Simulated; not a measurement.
# B2H6OSi: single points with varied inputs, part 2 of 2

Gaussian basis; the settings change from run to run. The steps go on from the part before.

**9. B3LYP5/6-31++G****

Options: charge +1, multiplicity 2, atoms shaken by 0.15 Å.

Contents of in.yaml:

```yaml
crystal:
  periodic: [false, false, false]
  atoms:
    - {symbol: B, position_ang: [-0.673960, 1.829356, -1.481244]}
    - {symbol: O, position_ang: [-0.421475, 0.988719, -0.295298]}
    - {symbol: B, position_ang: [0.192606, -0.204153, -0.076404]}
    - {symbol: Si, position_ang: [0.450756, -1.385533, 1.624472]}
    - {symbol: H, position_ang: [0.070908, 1.497079, -2.666272]}
    - {symbol: H, position_ang: [-1.708208, 2.205430, -1.421792]}
    - {symbol: H, position_ang: [1.013033, -0.528382, -0.969424]}
    - {symbol: H, position_ang: [0.305373, -2.690923, 1.244345]}
    - {symbol: H, position_ang: [-0.465234, -1.040149, 2.760477]}
    - {symbol: H, position_ang: [1.901065, -1.255304, 1.839539]}
basis:
  gaussian: {orbitals: "6-31++G**"}
total_charge: 1
magnetization: {spin_polarized: true, initial_magnetization: 1}
hamiltonian: {xc: {name: B3LYP5}}
output: {forces: true}
```

Launch:

```console
dft run in.yaml --threads 2 --pin off --events-out ev --progress --plain --max-ram 4352MiB
```

Log, shortened:

```text
Functional definition: B3LYP5
  name "B3LYP5"
  cite "Stephens, Devlin, Chabalowski & Frisch, J. Phys. Chem. 98, 11623 (1994) doi:10.1021/j100096a001"
  cite "Becke, Phys. Rev. A 38, 3098 (1988) doi:10.1103/PhysRevA.38.3098"
  cite "Lee, Yang & Parr, Phys. Rev. B 37, 785 (1988) doi:10.1103/PhysRevB.37.785"
  cite "Vosko, Wilk & Nusair, Can. J. Phys. 58, 1200 (1980) doi:10.1139/p80-159"
[...]
1027 factors; integrals over basis functions are off by at most 1.6e-3 eV
[...]
mean field -11362.15382044 eV, -417.5514513568 hartree, gradient 6.8e-5 eV, S^2 0.754590; 0 other end points of the search recorded, 0 dependent functions left out
[...]
reference -11362.15418503 eV, -417.5514647550 hartree; 19, 18 occupied and 97, 98 virtual orbitals, 1027 factors
Total energy: -11362.15418503 eV, -417.5514647550 hartree
Atom 0 at    -0.673960     1.829356    -1.481244 Å, force     2.704974    -3.789265    -1.591098 eV/Å
Atom 1 at    -0.421475     0.988719    -0.295298 Å, force     1.641814    -1.777451    -0.936749 eV/Å
Atom 2 at     0.192606    -0.204153    -0.076404 Å, force    -0.534363     3.341799    -1.339253 eV/Å
Atom 3 at     0.450756    -1.385533     1.624472 Å, force     0.299546     1.156519     1.740480 eV/Å
Atom 4 at     0.070908     1.497079    -2.666272 Å, force    -1.372479     1.184547     2.993502 eV/Å
Atom 5 at    -1.708208     2.205430    -1.421792 Å, force    -2.078115     1.858510    -0.073585 eV/Å
Atom 6 at     1.013033    -0.528382    -0.969424 Å, force    -0.363170    -0.418598     0.679731 eV/Å
Atom 7 at     0.305373    -2.690923     1.244345 Å, force    -0.625554    -2.457589    -1.069156 eV/Å
Atom 8 at    -0.465234    -1.040149     2.760477 Å, force     0.152576     0.334504    -0.439616 eV/Å
Atom 9 at     1.901065    -1.255304     1.839539 Å, force     0.174770     0.567022     0.035743 eV/Å
Dipole moment:     0.069274     0.090892    -0.296068 e Å
```

Wall time 4.4 s (2 threads of Arm Neoverse V1, shared host).

Largest force 4.920 eV/Å, ⟨S²⟩ 0.755.

**10. wB97X/def2-mTZVPP**

This run has unrestricted orbitals, high accuracy.

Contents of in.yaml:

```yaml
crystal:
  periodic: [false, false, false]
  atoms:
    - {symbol: B, position_ang: [-0.804570, 1.660282, -1.422405]}
    - {symbol: O, position_ang: [-0.625398, 0.852884, -0.333247]}
    - {symbol: B, position_ang: [0.292923, -0.158562, -0.255687]}
    - {symbol: Si, position_ang: [0.446863, -1.279431, 1.427442]}
    - {symbol: H, position_ang: [-0.122960, 1.499957, -2.395469]}
    - {symbol: H, position_ang: [-1.648890, 2.502901, -1.347363]}
    - {symbol: H, position_ang: [0.997834, -0.358286, -1.211657]}
    - {symbol: H, position_ang: [0.220814, -2.712419, 1.082335]}
    - {symbol: H, position_ang: [-0.508635, -0.889078, 2.498440]}
    - {symbol: H, position_ang: [1.835219, -1.169446, 1.960511]}
basis:
  gaussian: {orbitals: def2-mTZVPP}
magnetization: {spin_polarized: true, initial_magnetization: 0}
hamiltonian: {xc: {name: wB97X}}
accuracy: high
output: {forces: true}
```

Same command.

Log, shortened:

```text
Functional definition: wB97X
  name "wB97X"
  cite "Chai & Head-Gordon, J. Chem. Phys. 128, 084106 (2008) doi:10.1063/1.2834918"
  cite "Becke, J. Chem. Phys. 107, 8554 (1997) doi:10.1063/1.475007"
[...]
  # The coefficients of nought are those of the uniform gas.
[...]
      + exact_x_lr(omega)
[...]
      + integral(e_c_pw_opposite_spin*poly(b97_u_opposite, 1, cos1, cos2, cos3, cos4))
2537 factors; integrals over basis functions are off by at most 1.7e-8 eV
465 factors; integrals over basis functions are off by at most 2.1e-9 eV
[...]
mean field -11376.34119669 eV, -418.0728278174 hartree, gradient 7.3e-8 eV, S^2 0.000000; 0 other end points of the search recorded, 0 dependent functions left out
[...]
reference -11376.34119209 eV, -418.0728276482 hartree; 19, 19 occupied and 100, 100 virtual orbitals, 2537 factors
Total energy: -11376.34119209 eV, -418.0728276482 hartree
Atom 0 at    -0.804570     1.660282    -1.422405 Å, force    -0.046008     0.138077    -0.149616 eV/Å
Atom 1 at    -0.625398     0.852884    -0.333247 Å, force    -0.095225     0.039683     0.105146 eV/Å
Atom 2 at     0.292923    -0.158562    -0.255687 Å, force     0.142059    -0.158047     0.001334 eV/Å
Atom 3 at     0.446863    -1.279431     1.427442 Å, force     0.042151    -0.102578     0.110040 eV/Å
Atom 4 at    -0.122960     1.499957    -2.395469 Å, force    -0.009025     0.001714     0.010272 eV/Å
Atom 5 at    -1.648890     2.502901    -1.347363 Å, force     0.007684    -0.003609    -0.008939 eV/Å
Atom 6 at     0.997834    -0.358286    -1.211657 Å, force    -0.012711     0.014052     0.004166 eV/Å
Atom 7 at     0.220814    -2.712419     1.082335 Å, force     0.005515     0.087333     0.022845 eV/Å
Atom 8 at    -0.508635    -0.889078     2.498440 Å, force     0.051961    -0.015183    -0.069130 eV/Å
Atom 9 at     1.835219    -1.169446     1.960511 Å, force    -0.086402    -0.001443    -0.026118 eV/Å
Dipole moment:     0.027086     0.051457    -0.140973 e Å
```

Run time: 36 s. Hardware: 2 threads of Arm Neoverse V1, shared host; peak memory 1.1 GiB.

Largest force 0.213 eV/Å, dipole 0.73 D, ⟨S²⟩ 0.000.

**11. All runs side by side**

| level | charge | multiplicity | geometry | functions | energy (eV) | time |
| --- | --- | --- | --- | --- | --- | --- |
| B97/def2-SVP | 0 | 1 | relaxed | 90 | -11368.812 | 15 s |
| CAM-B3LYP/ANO-RCC-VTZP | 0 | 1 | shaken | 208 | -11384.638 | 18 s |
| SPW92/def2-TZVP | 0 | 1 | relaxed | 166 | -11314.157 | 1.1 s |
| B2PLYP/pcseg-2 | 0 | 1 | relaxed | 208 | -11371.355 | 54 s |
| rPW86-PBE/aug-cc-pVDZ | 0 | 1 | relaxed | 150 | -11391.759 | 8.5 s |
| B3LYP/def2-SVPD | 0 | 1 | scaled | 135 | -11369.736 | 2.8 s |
| wB97M-V/def2-SVPD | -1 | 2 | shaken | 135 | -11366.321 | 27 s |
| B3LYP5/6-31++G** | 1 | 2 | shaken | 116 | -11362.154 | 4.4 s |
| wB97X/def2-mTZVPP | 0 | 1 | relaxed | 119 | -11376.341 | 36 s |

**12. Outcome**

This closing draws on all 2 parts.

```
                                         quantity                   value
                                             runs                       9
                                         quickest  SPW92/def2-TZVP, 1.1 s
                                          slowest    B2PLYP/pcseg-2, 54 s
spread of total energies, same state and geometry                 77.6 eV
                  dipole, same state and geometry          0.58 to 0.76 D
```

What this shows: B2PLYP/pcseg-2 took 47 times as long as SPW92/def2-TZVP. The jobs differ in tasks and options as well as level. Total energies at one charge and spin differ by 78 eV between levels, so only differences within one level mean anything. At the PBE0-D4/def2-TZVP geometry and in the same state, runs without warnings or point charges leave forces up to 0.80 eV/Å (rPW86-PBE/aug-cc-pVDZ), against 34.5 eV/Å where the atoms were moved. At that geometry and state the dipole changes by 31 % between the lowest and highest value.
